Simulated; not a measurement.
# Ge: a Ge vacancy, part 2 of 3

Aim: put a Ge vacancy into a supercell of Ge (Fd-3m host), relax it, and see where its spin, its levels and any extra charge sit.

DFT PBE, scalar-relativistic, plane waves, PAW. Earlier steps stand in the parts before.

## (4) The neutral defect

Input file input.yaml:

```yaml
crystal:
  lattice:
    - [0.0, 8.48673, 8.48673]
    - [8.48673, 0.0, 8.48673]
    - [8.48673, 8.48673, 0.0]
  atoms:
    - { symbol: Ge, position: [-0.0007907524, -0.0007455521, 0.332445938] }
    - { symbol: Ge, position: [-0.0010201068, -0.0005388623, 0.6690321585] }
    - { symbol: Ge, position: [-0.0005779417, 0.3318797217, -0.0006125176] }
    - { symbol: Ge, position: [-0.0020562009, 0.3338520298, 0.3340974293] }
    - { symbol: Ge, position: [-0.000785151, 0.3323418617, 0.6692248553] }
    - { symbol: Ge, position: [-0.00083767, 0.6684122763, -0.0007516739] }
    - { symbol: Ge, position: [-0.0006752924, 0.668252913, 0.3333789835] }
    - { symbol: Ge, position: [-0.0007217858, 0.6669392296, 0.6670061275] }
    - { symbol: Ge, position: [0.3322318234, -0.0006812328, -0.0007908084] }
    - { symbol: Ge, position: [0.3336236874, -0.0018516622, 0.3340917348] }
    - { symbol: Ge, position: [0.331817592, -0.0004416077, 0.6692269281] }
    - { symbol: Ge, position: [0.3337291826, 0.3339717288, -0.0019460572] }
    - { symbol: Ge, position: [0.3338839862, 0.3338426696, 0.3342019859] }
    - { symbol: Ge, position: [0.3335255084, 0.3336885102, 0.6663927385] }
    - { symbol: Ge, position: [0.3330303881, 0.6684090258, -0.0006254442] }
    - { symbol: Ge, position: [0.3336073384, 0.6666250193, 0.3335183475] }
    - { symbol: Ge, position: [0.3334329867, 0.6666972111, 0.6664101022] }
    - { symbol: Ge, position: [0.6682081684, -0.000448597, -0.0008503833] }
    - { symbol: Ge, position: [0.6683706263, -0.0006173517, 0.3328950286] }
    - { symbol: Ge, position: [0.6668174377, -0.000631581, 0.6667910627] }
    - { symbol: Ge, position: [0.6685122728, 0.3329996687, -0.000872423] }
    - { symbol: Ge, position: [0.6664111312, 0.3336694492, 0.3334393957] }
    - { symbol: Ge, position: [0.6663493911, 0.333847416, 0.6662766751] }
    - { symbol: Ge, position: [0.6670387055, 0.666936804, -0.0007755209] }
    - { symbol: Ge, position: [0.6663966335, 0.6666277901, 0.3334874168] }
    - { symbol: Ge, position: [0.6667696488, 0.6671981595, 0.6668085471] }
    - { symbol: Ge, position: [0.0815296814, 0.0812027562, 0.0814632468], spin: 0.2 }
    - { symbol: Ge, position: [0.0846639226, 0.0849337213, 0.415180177] }
    - { symbol: Ge, position: [0.081167887, 0.081713675, 0.7555507606], spin: 0.2 }
    - { symbol: Ge, position: [0.0848015714, 0.4147824413, 0.0850020686] }
    - { symbol: Ge, position: [0.084960916, 0.4145764594, 0.4154852313] }
    - { symbol: Ge, position: [0.0839852768, 0.4174360875, 0.7493890741] }
    - { symbol: Ge, position: [0.0833112764, 0.7500319684, 0.0834532031], spin: 0.2 }
    - { symbol: Ge, position: [0.0841685492, 0.749450721, 0.4174348013] }
    - { symbol: Ge, position: [0.0839961836, 0.7496274703, 0.7492198978] }
    - { symbol: Ge, position: [0.4143912385, 0.0850763429, 0.0849810897] }
    - { symbol: Ge, position: [0.4146481135, 0.0849469063, 0.4153725355] }
    - { symbol: Ge, position: [0.4172769078, 0.0841337164, 0.7492031984] }
    - { symbol: Ge, position: [0.4149217311, 0.4148019209, 0.0851211382] }
    - { symbol: Ge, position: [0.4171311189, 0.4173676472, 0.4170343308] }
    - { symbol: Ge, position: [0.4170765005, 0.4174341306, 0.7484565691] }
    - { symbol: Ge, position: [0.4174820601, 0.7494867323, 0.0839479422] }
    - { symbol: Ge, position: [0.4171730371, 0.7487263445, 0.4171220681] }
    - { symbol: Ge, position: [0.4171367547, 0.7496836245, 0.7492677158] }
    - { symbol: Ge, position: [0.7511807044, 0.0831168458, 0.0827281115], spin: 0.2 }
    - { symbol: Ge, position: [0.7493204854, 0.0842083894, 0.417156031] }
    - { symbol: Ge, position: [0.7491241052, 0.0843944763, 0.7490500221] }
    - { symbol: Ge, position: [0.7495074251, 0.4173447716, 0.0838643348] }
    - { symbol: Ge, position: [0.7484690524, 0.4174033547, 0.4169769712] }
    - { symbol: Ge, position: [0.749329956, 0.4176785417, 0.7490700214] }
    - { symbol: Ge, position: [0.7492438883, 0.7495978003, 0.0840247549] }
    - { symbol: Ge, position: [0.7493506907, 0.7494918279, 0.4171460812] }
    - { symbol: Ge, position: [0.7500837441, 0.7502069043, 0.7498614324] }
magnetization:
  spin_polarized: true
basis:
  ecutwfc: 420
  fft_grid_basis: typed
kpoints:
  mp_grid: { grid: [1, 1, 1] }
hamiltonian:
  xc: pbe
  pseudopotentials: { kind: paw }
scf:
  occupations: { method: gaussian, width: 0.05 }
output:
  forces: true
  stress: false
  eigenvalues: true
  bader: true
  write_density: true
  volumetric_format: npy
  populations: true
```

Command:

```
dft run input.yaml --threads 8 --pin off --max-ram 16384MiB --backend cpu --events-out ev --progress --plain --runs-dir out
```

Output:

```text
Warning: RAYON_NUM_THREADS=8 ignored (pool sized by the plan → 8); use --threads N
Engine: dft, x86_64-unknown-linux-gnu
Pseudopotentials: kind: paw
Pseudopotential: Ge, paw, valence charge 14, recommended cutoff 420 eV (normal), Ge.paw
Functional definition: PBE
  parameter kappa = 0.804
  parameter beta = 0.06672455060314922
  exchange = pbe_x(kappa = kappa, mu = beta*pi^2/3)
  correlation = pbe_c(beta = beta)
Crystal: 53 atoms, lattice volume = 1222.506 Å³
Basis set: ecut = 420 eV, 23973 PW (Γ), exchange–correlation on 162×162×162 points (8 copies of the dense FFT grid, shifted against one another)
Bands: 446, of which v1, the nominal top of the filled ones, is band 371 counted from 1 (370 counted from 0)
Symmetry: 1 space group operations
Space group: P1 (ITA 1), of the structure as read, at distance tolerance 1.1e-4 Å
Magnetic group: BNS 1.1 (UNI 1), of the structure as read, at distance tolerance 1.1e-4 Å
k-points: 1
Non-local potential: Ge, projectors of the file, l = 0: 2, l = 1: 2, l = 2: 3, l = 3: 1
PAW form: soft (Blöchl's): semilocal exchange-correlation on the pseudo side does not see the compensation charge
PAW one-centre angular grid: Ge, 590 points (default); XC on 64 Gauss nodes
Initial density: superposition of atomic densities (chi_scale 0.1, normalization cell)
Starting moments: Σ|m| = 0.8 μB on 4 of 53 sites
Initial wavefunctions: pseudopotential atomic-orbital guess
Functional: x = pbe(κ = 0.804, μ = 0.2195149727645171), c = pbe(β = 0.06672455060314922)
iter 1 solved again at ethr=2.47e-3 eV; its pass at ethr=3.10e-3 eV (dr2=1.83e1 eV) is discarded
SCF iter   1: F=—  HF=-227615.042608 eV  |F-HF|=—  |Δ(HF+E_count)|=         —  Δρ=1.96e-2 (↑1.94e-2 ↓1.96e-2)  dr2=1.83e1  dr2_m=3.11e-1  M=0.000 μB ∫|m|=0.115 μB  β_m=0.30  ethr=2.47e-3  ⟨swp⟩=1.0  Hψ=4218  notcnv=0
preconditioner: auto → Resta (q_TF=auto, 2.510 Å⁻¹)  ε∞=2.7  [insulator: Δε(μ)=0.383 eV  Ē_g=22.350 eV  σ=0.050 eV  W_gap=1.00  n_scr=330 (ndim 8)  ℏωp=28.9 eV  f_vac=0.003  D(μ)=0.00/eV (n_scr^D=0)  ε∞_Penn≈2.7]
spin=Collinear: Resta preconditioning applied to the charge; magnetization (m = ρ↑ − ρ↓) channel mixes plain (no charge-response kernel on spin).
SCF iter   2: F=—  HF=-227613.836512 eV  |F-HF|=—  |Δ(HF+E_count)|=    1.21e0  Δρ=1.46e-2 (↑1.43e-2 ↓1.46e-2)  dr2=9.27e0  dr2_m=1.55e-1  M=0.000 μB ∫|m|=0.107 μB  β_m=0.30  ethr=2.47e-3  ⟨swp⟩=2.0  Hψ=1042  notcnv=0
[... 6 lines left out ...]
spin-set hold released at iteration 7 (site moments contracting): the magnetisation degrees of freedom join the quasi-Newton model from the next iteration; the mixer history was flushed
[... 5 lines left out ...]
SCF iter  13: F=—  HF=-227612.921565 eV  |F-HF|=—  |Δ(HF+E_count)|=   3.55e-6  Δρ=2.86e-6 (↑2.86e-6 ↓2.67e-6)  dr2=7.96e-7  dr2_m=2.17e-8  M=0.000 μB ∫|m|=0.001 μB  β_m=0.63  ethr=9.62e-10  ⟨swp⟩=2.0  Hψ=1524  notcnv=0  defer=116
SCF iter  14: F=—  HF=-227612.921566 eV  |F-HF|=—  |Δ(HF+E_count)|=   9.47e-7  Δρ=8.75e-7 (↑8.75e-7 ↓7.56e-7)  dr2=3.63e-8  dr2_m=2.86e-9  M=0.000 μB ∫|m|=0.000 μB  β_m=0.74  ethr=1.35e-11  ⟨swp⟩=9.0  Hψ=3797  notcnv=0
SCF iter  15: F=-227612.921566 eV  HF=-227612.921566 eV  |F-HF|=1.93e-8  |Δ(HF+E_count)|=   1.85e-8  Δρ=4.14e-7 (↑4.14e-7 ↓3.38e-7)  dr2=2.30e-8  dr2_m=6.09e-10  M=0.000 μB ∫|m|=0.000 μB  ethr=4.89e-12  ⟨swp⟩=3.0  Hψ=1844  notcnv=0
SCF 1 converged in 15 iterations: F = -227612.921566 eV  dr2 = 2.30e-8
WARN: the starting moments were not kept: the SCF closed with an absolute magnetisation of 1.9e-4 μB, where they sum to 0.8 μB in size (4 sites). That is at most 0.1 of that sum. Measured as dr2_m measures the in/out step, that magnetisation stands 4.1e-10 eV from none, at or under the dr2_threshold of 1.0e-7 eV: it is no larger than a step whose dr2_m would equal this threshold. The system may hold no moment; this SCF shows only that its start led to no more than that. To try another start: raise the starting moments (crystal.atoms[].spin, magnetization.per_species, magnetization.initial_magnetization, or on a non-collinear deck that types none of these the spinor_matrix: blocks that start its atoms; where the total moment is fixed, keep their sum and leave initial_magnetization as it is; typed ones take the place of any that the run laid by itself, positive ones on a crystal's lanthanoids without a Hubbard term where scf.initial_density.shell_occupations: [] is typed) or, if the notice of its spin-set hold's release reads "site moments contracting" or "site moments show no strong build", lengthen the hold (scf.mixing.spin_hold: { on: { confirm: 4 } }). Each may lead to a state that holds a moment. A second SCF, from the converged charge density, with the starting moments and any scf.initial_density.shell_occupations laid on it anew, would have followed, and was not run: the deck does not ask for one (magnetization.retry_lost_moments is false, the default). To let it run, set magnetization.retry_lost_moments: true and run the deck again, where that key's refused combinations let it; where memory then withholds it, that run's warning says so.
SCF converged after 15 iterations
Magnetization: 0.0000 μB (371.0000 up, 371.0000 down)
Absolute magnetization: 0.0002 μB (∫|ρ↑−ρ↓|, with the PAW one-centre terms)
Spin contamination: 0.0000 ħ² per cell (⟨S²⟩ above its minimum at these occupations)
Per-site moments (μB) at R_I (Å): [(2.7189609904733165e-7, 1.0098996016778703), (2.689841741486393e-7, 1.01000200349628), (-1.4717469776174613e-7, 1.01034591429649), (-2.1130818907800685e-6, 1.0063427176063198), (-1.6130191316635603e-7, 1.0102312221676557), (-1.4511654062896716e-7, 1.0103002852694323), (-1.5689573324772277e-7, 1.0103083733821234), (4.442347026269421e-7, 1.0073313044485068), (-4.0441120850812325e-8, 1.0100161790938764), (-2.026444923210244e-6, 1.0065138187406584), (-7.514887623421857e-8, 1.0101789091016136), (-2.3782800836478972e-6, 1.0062664451037882), (-2.3929011456022906e-6, 1.0062696680250058), (-8.008471966596775e-7, 1.0080034693104807), (-4.942041947785957e-7, 1.0094753829090417), (-5.671964992687855e-7, 1.0075919346790194), (-5.642842120802141e-7, 1.0076180388041545), (-7.277143715742092e-8, 1.0104489436850037), (-9.704769258163164e-8, 1.0101950264521364), (4.598425817137189e-7, 1.007198164984975), (-5.189549122785919e-7, 1.0101169130806802), (-6.606054902408168e-7, 1.0076877775955182), (-6.550522539964241e-7, 1.0076553809688271), (2.808907152714783e-7, 1.0080124348192219), (-4.0890690714755984e-7, 1.007457279267294), (2.703674024036105e-7, 1.0080638149652628), (5.632910860838765e-6, 1.0134016646905233), (-2.8443765439590917e-7, 1.0063427176063198), (5.64525951166696e-6, 1.0131971167497873), (-4.759752666391291e-7, 1.0063965612894075), (-4.88566514984883e-7, 1.0063758071921756), (-1.0269307865024076e-6, 1.008600144078467), (7.153783659922165e-6, 1.0094753829090417), (-9.43005853379658e-7, 1.0083238676805597), (-9.417544939600279e-7, 1.0083131943075494), (-4.193004724462829e-7, 1.0062664451037882), (-4.2190855857332246e-7, 1.0062696680250058), (-9.901222436828381e-7, 1.0087525829981454), (-5.954335859502637e-7, 1.0070217397925467), (-2.0213660175061734e-6, 1.0075919346790194), (-2.0172399692004406e-6, 1.0076180388041545), (-1.0352674179766126e-6, 1.0088165914210288), (-1.7861137774104796e-6, 1.007457279267294), (-1.0354362930973356e-6, 1.0087615743595688), (6.63905224171756e-6, 1.0101169130806802), (-9.551895631962507e-7, 1.008411340576134), (-9.56614837312527e-7, 1.0083807916731948), (-1.088138291621704e-6, 1.008871658801493), (-1.8941527682652179e-6, 1.0074611751849458), (-1.090858388247898e-6, 1.0086666007097342), (-1.0112273061641492e-6, 1.00841715621802), (-1.0168117390727128e-6, 1.0084741993171775), (-3.2094063001166785e-7, 1.007198164984975)]
Free energy (F): -227612.921566 eV
Harris-Foulkes:  -227612.921566 eV  (|F-HF|=1.93e-8)
Internal energy: -227612.920195 eV  (E = F + TS)
E sigma→0 (E₀):  -227612.920880 eV
Entropy (-TS):   -0.001371 eV (-0.026 meV/atom)
Fermi energy:    8.662283 eV
--- Per-component energies (eV) ---
  E_band       = -7959.716382
  E_kinetic    = 5949.572765
  E_local      = -132686.991101  (includes V_loc(G=0)·N_el)
  E_nonlocal   = 22201.664742
  E_hartree    = 58314.086169
  E_xc         = -4011.679239
  E_vxc        = -3432.780209  (∫ρ·V_xc dr)
  E_paw        = -107070.863281  (= ΣΔE_a)
  E_vpaw       = -16619.369807  (= ΣTr[D̂ρ^β])
  E_aug_tail   = 0.018809  (compensation charges beyond the density's cutoff)
  E_ewald      = -70308.729058
  E_smearing   = -0.001371  (= −TS)
  E_closure    = 0.000000  (closes the sum)
  Σ components = -227612.921566   (vs F -227612.921566, Δ=0.00e0)
--- Forces (eV/Å), atoms counted from 1 ---
  atom   1  Ge    -0.00808467    -0.01176613     0.00479906
  atom   2  Ge     0.01024626     0.01039347     0.00512568
  atom   3  Ge    -0.00450258     0.00003931    -0.00414939
  atom   4  Ge    -0.00125546     0.00229211     0.00338351
  atom   5  Ge    -0.00159756     0.00999017    -0.00681605
  atom   6  Ge     0.00226840     0.00106417     0.00422096
  atom   7  Ge     0.00027692    -0.00034464     0.00083918
  atom   8  Ge     0.00026852     0.00311906     0.00559955
  atom   9  Ge    -0.00153839    -0.01182878    -0.00756148
  atom  10  Ge     0.00234667    -0.00267365     0.00430459
  atom  11  Ge     0.00445565     0.00431515    -0.00268468
  atom  12  Ge     0.00147866     0.00191129     0.00003527
  atom  13  Ge    -0.00189106    -0.00104194     0.00001553
  atom  14  Ge    -0.00077048     0.00099714     0.00786172
  atom  15  Ge    -0.00082243    -0.00158881     0.00320832
  atom  16  Ge    -0.00252540     0.00611233     0.00250121
  atom  17  Ge    -0.00580116     0.00255491     0.00319142
  atom  18  Ge    -0.00315866    -0.00370585    -0.00108022
  atom  19  Ge     0.00014395     0.00153154     0.00451955
  atom  20  Ge     0.00232121    -0.00554435     0.00556116
  atom  21  Ge    -0.00164348     0.00473500     0.00143649
  atom  22  Ge     0.00600522     0.00013804     0.00366454
  atom  23  Ge     0.00091858    -0.00572638     0.00297930
  atom  24  Ge     0.00254622     0.00351331    -0.00031639
  atom  25  Ge    -0.00032533     0.00097934    -0.00371677
  atom  26  Ge    -0.00065550    -0.00518659    -0.00002925
  atom  27  Ge     0.01948526     0.01327047     0.01082549
  atom  28  Ge    -0.00063000    -0.00004743    -0.00963444
  atom  29  Ge    -0.01423142    -0.01700454     0.00970861
  atom  30  Ge    -0.00331716    -0.00677014    -0.00562905
  atom  31  Ge     0.00823892    -0.00497614    -0.00135325
  atom  32  Ge    -0.00635625     0.00359226    -0.00562489
  atom  33  Ge     0.00237599    -0.00117266     0.00166944
  atom  34  Ge    -0.00834738    -0.00646174    -0.00155089
  atom  35  Ge     0.00004893     0.00242935    -0.00079961
  atom  36  Ge    -0.00906039     0.00848821     0.00491256
  atom  37  Ge     0.00069648     0.00664691    -0.00197887
  atom  38  Ge     0.00558234    -0.00432720    -0.00247035
  atom  39  Ge     0.00167668    -0.00168230     0.00522538
  atom  40  Ge     0.00449456     0.00687381     0.00396517
  atom  41  Ge    -0.00597341    -0.00599170     0.00380847
  atom  42  Ge     0.00217349    -0.00270352    -0.00964164
  atom  43  Ge    -0.00578811     0.00508829    -0.00613471
  atom  44  Ge     0.00078361    -0.00013320    -0.00488459
  atom  45  Ge     0.00044128    -0.00087966    -0.00206850
  atom  46  Ge    -0.00017465    -0.00135604     0.00042323
  atom  47  Ge     0.00703410     0.00642914    -0.00081300
  atom  48  Ge    -0.00050665     0.00196309    -0.00460715
  atom  49  Ge     0.00583890    -0.00525797    -0.00618840
  atom  50  Ge    -0.00443673     0.00222656    -0.00928615
  atom  51  Ge     0.00280615    -0.00079435    -0.00007293
  atom  52  Ge    -0.00210930    -0.00079465    -0.00084038
  atom  53  Ge     0.00055047    -0.00093470    -0.00386073
  max |Σ_I F_I| component: 8.37e-6 eV/Å
--- Band table (eV) ---
[... 2 lines left out ...]
--- Löwdin populations: 53 sites ---
  site symbol       q [e]    m [muB]
     0     Ge     13.9852     0.0000
     1     Ge     13.9852     0.0000
     2     Ge     13.9852    -0.0000
     3     Ge     13.9892    -0.0000
     4     Ge     13.9852    -0.0000
     5     Ge     13.9848    -0.0000
     6     Ge     13.9851    -0.0000
     7     Ge     13.9608     0.0000
     8     Ge     13.9851     0.0000
     9     Ge     13.9892    -0.0000
    10     Ge     13.9852    -0.0000
    11     Ge     13.9891    -0.0000
    12     Ge     13.9891    -0.0000
    13     Ge     13.9875    -0.0000
    14     Ge     13.9850    -0.0000
    15     Ge     13.9883    -0.0000
    16     Ge     13.9883    -0.0000
    17     Ge     13.9852    -0.0000
    18     Ge     13.9849    -0.0000
    19     Ge     13.9606     0.0000
    20     Ge     13.9849    -0.0000
    21     Ge     13.9881    -0.0000
    22     Ge     13.9881    -0.0000
    23     Ge     13.9614     0.0000
    24     Ge     13.9890    -0.0000
    25     Ge     13.9614     0.0000
    26     Ge     13.9931     0.0000
    27     Ge     13.9403    -0.0000
    28     Ge     13.9929     0.0000
    29     Ge     13.9405    -0.0000
    30     Ge     13.9402    -0.0000
    31     Ge     13.9906    -0.0000
    32     Ge     13.9884     0.0000
    33     Ge     13.9897    -0.0000
    34     Ge     13.9896    -0.0000
    35     Ge     13.9402    -0.0000
    36     Ge     13.9405    -0.0000
    37     Ge     13.9906    -0.0000
    38     Ge     13.9404    -0.0000
    39     Ge     13.9850    -0.0000
    40     Ge     13.9850    -0.0000
    41     Ge     13.9900    -0.0000
    42     Ge     13.9853    -0.0000
    43     Ge     13.9900    -0.0000
    44     Ge     13.9894     0.0000
    45     Ge     13.9898    -0.0000
    46     Ge     13.9898    -0.0000
    47     Ge     13.9902    -0.0000
    48     Ge     13.9852    -0.0000
    49     Ge     13.9902    -0.0000
    50     Ge     13.9892    -0.0000
    51     Ge     13.9892    -0.0000
    52     Ge     14.0082    -0.0000
  spilling = 0.001368 (of n_electrons = 742.000000)
--- Bader charges: 53 sites ---
  site symbol  charge [e]  shift [e]    m [muB]
     0     Ge     -0.0278     0.0001     0.0000
     1     Ge     -0.0277     0.0001     0.0000
     2     Ge     -0.0285     0.0001     0.0000
     3     Ge     -0.0039     0.0001     0.0000
     4     Ge     -0.0287     0.0001     0.0000
     5     Ge     -0.0275     0.0001     0.0000
     6     Ge     -0.0279     0.0001     0.0000
     7     Ge      0.0250     0.0001     0.0000
     8     Ge     -0.0284     0.0001     0.0000
     9     Ge     -0.0040     0.0001     0.0000
    10     Ge     -0.0282     0.0001     0.0000
    11     Ge     -0.0035     0.0001     0.0000
    12     Ge     -0.0035     0.0001     0.0000
    13     Ge      0.0065     0.0001     0.0000
    14     Ge     -0.0284     0.0001     0.0000
    15     Ge      0.0057     0.0001     0.0000
    16     Ge      0.0057     0.0001     0.0000
    17     Ge     -0.0279     0.0001     0.0000
    18     Ge     -0.0275     0.0001     0.0000
    19     Ge      0.0251     0.0001     0.0000
    20     Ge     -0.0286     0.0001     0.0000
    21     Ge      0.0059     0.0001     0.0000
    22     Ge      0.0059     0.0001     0.0000
    23     Ge      0.0243     0.0001     0.0000
    24     Ge      0.0050     0.0001     0.0000
    25     Ge      0.0243     0.0001     0.0000
    26     Ge      0.0369     0.0001     0.0000
    27     Ge      0.0320     0.0001     0.0000
    28     Ge      0.0364     0.0001     0.0000
    29     Ge      0.0313     0.0001     0.0000
    30     Ge      0.0314     0.0001     0.0000
    31     Ge     -0.0097     0.0000     0.0000
    32     Ge      0.0248     0.0000     0.0000
    33     Ge     -0.0076     0.0000     0.0000
    34     Ge     -0.0075     0.0000     0.0000
    35     Ge      0.0316     0.0001     0.0000
    36     Ge      0.0314     0.0001     0.0000
    37     Ge     -0.0097     0.0000     0.0000
    38     Ge      0.0308     0.0001     0.0000
    39     Ge      0.0063     0.0000     0.0000
    40     Ge      0.0063     0.0000     0.0000
    41     Ge     -0.0080     0.0000     0.0000
    42     Ge      0.0070     0.0000     0.0000
    43     Ge     -0.0080     0.0000     0.0000
    44     Ge      0.0276     0.0000     0.0000
    45     Ge     -0.0081     0.0000     0.0000
    46     Ge     -0.0080     0.0000     0.0000
    47     Ge     -0.0085     0.0000     0.0000
    48     Ge      0.0068     0.0000     0.0000
    49     Ge     -0.0084     0.0000     0.0000
    50     Ge     -0.0063     0.0000     0.0000
    51     Ge     -0.0064     0.0000     0.0000
    52     Ge     -0.0257     0.0001     0.0000
  estimated error of the sums over rays = 4.3e-4 e
```

Run time: 2 min. Hardware: 8 threads of AMD EPYC 7R43 (Zen 3), shared host; peak memory 3.2 GiB.

Density of the defect cell less that of the perfect one in a lattice plane of the grid's cell (edges 12.00 and 12.00 Å, at 0.998 of the third edge), which holds Ge.

Values in e/Å³, 12 rows by 12 columns:
```
 -0.36  -0.30  -0.04   0.00   0.02   0.00   0.00   0.00   0.00   0.01   0.00  -0.03
  0.02  -0.04   0.01   0.00   0.00  -0.01   0.00   0.00   0.00  -0.01  -0.01   0.00
  0.02   0.00   0.00   0.02   0.02  -0.01   0.00   0.00   0.00   0.00  -0.01   0.02
 -0.35  -0.01  -0.02   0.00  -0.41  -0.01   0.00   0.00   0.05   0.00   0.00   0.00
 -0.05  -0.02   0.00   0.00  -0.03  -0.04   0.00   0.00   0.00   0.00   0.00   0.00
  0.00  -0.02  -0.01   0.00   0.00  -0.02  -0.01   0.00   0.00   0.00   0.00   0.00
 -0.05  -0.02   0.00   0.01   0.00   0.00  -0.02  -0.03   0.00  -0.01  -0.01   0.00
 -0.10  -0.02  -0.01   0.01   0.04   0.00  -0.01  -0.02  -0.18   0.02   0.00   0.02
  0.01   0.00   0.00   0.00   0.00   0.00   0.00   0.00   0.00   0.00   0.00   0.00
  0.02   0.01  -0.02   0.00   0.00   0.00  -0.01   0.00  -0.01   0.00   0.00  -0.04
 -0.39  -0.02   0.01   0.00  -0.02  -0.02  -0.02  -0.02   0.00   0.00  -0.08  -0.30
-50.43  -0.39   0.02   0.01  -0.13  -0.05  -0.01  -0.04  -0.16   0.00   0.00  -0.36
```
Columns run along the first of these edges and rows up along the second, over one cell in 12 and 12 even steps from the bottom left corner. Atoms in the plane (fractional): Ge at (1.00, 0.33), Ge at (1.00, 0.67), Ge at (0.33, 1.00), Ge at (0.33, 0.33), Ge at (0.33, 0.67), Ge at (0.67, 1.00), Ge at (0.67, 0.33), Ge at (0.67, 0.67).

(Continued in part 3 of 3.)
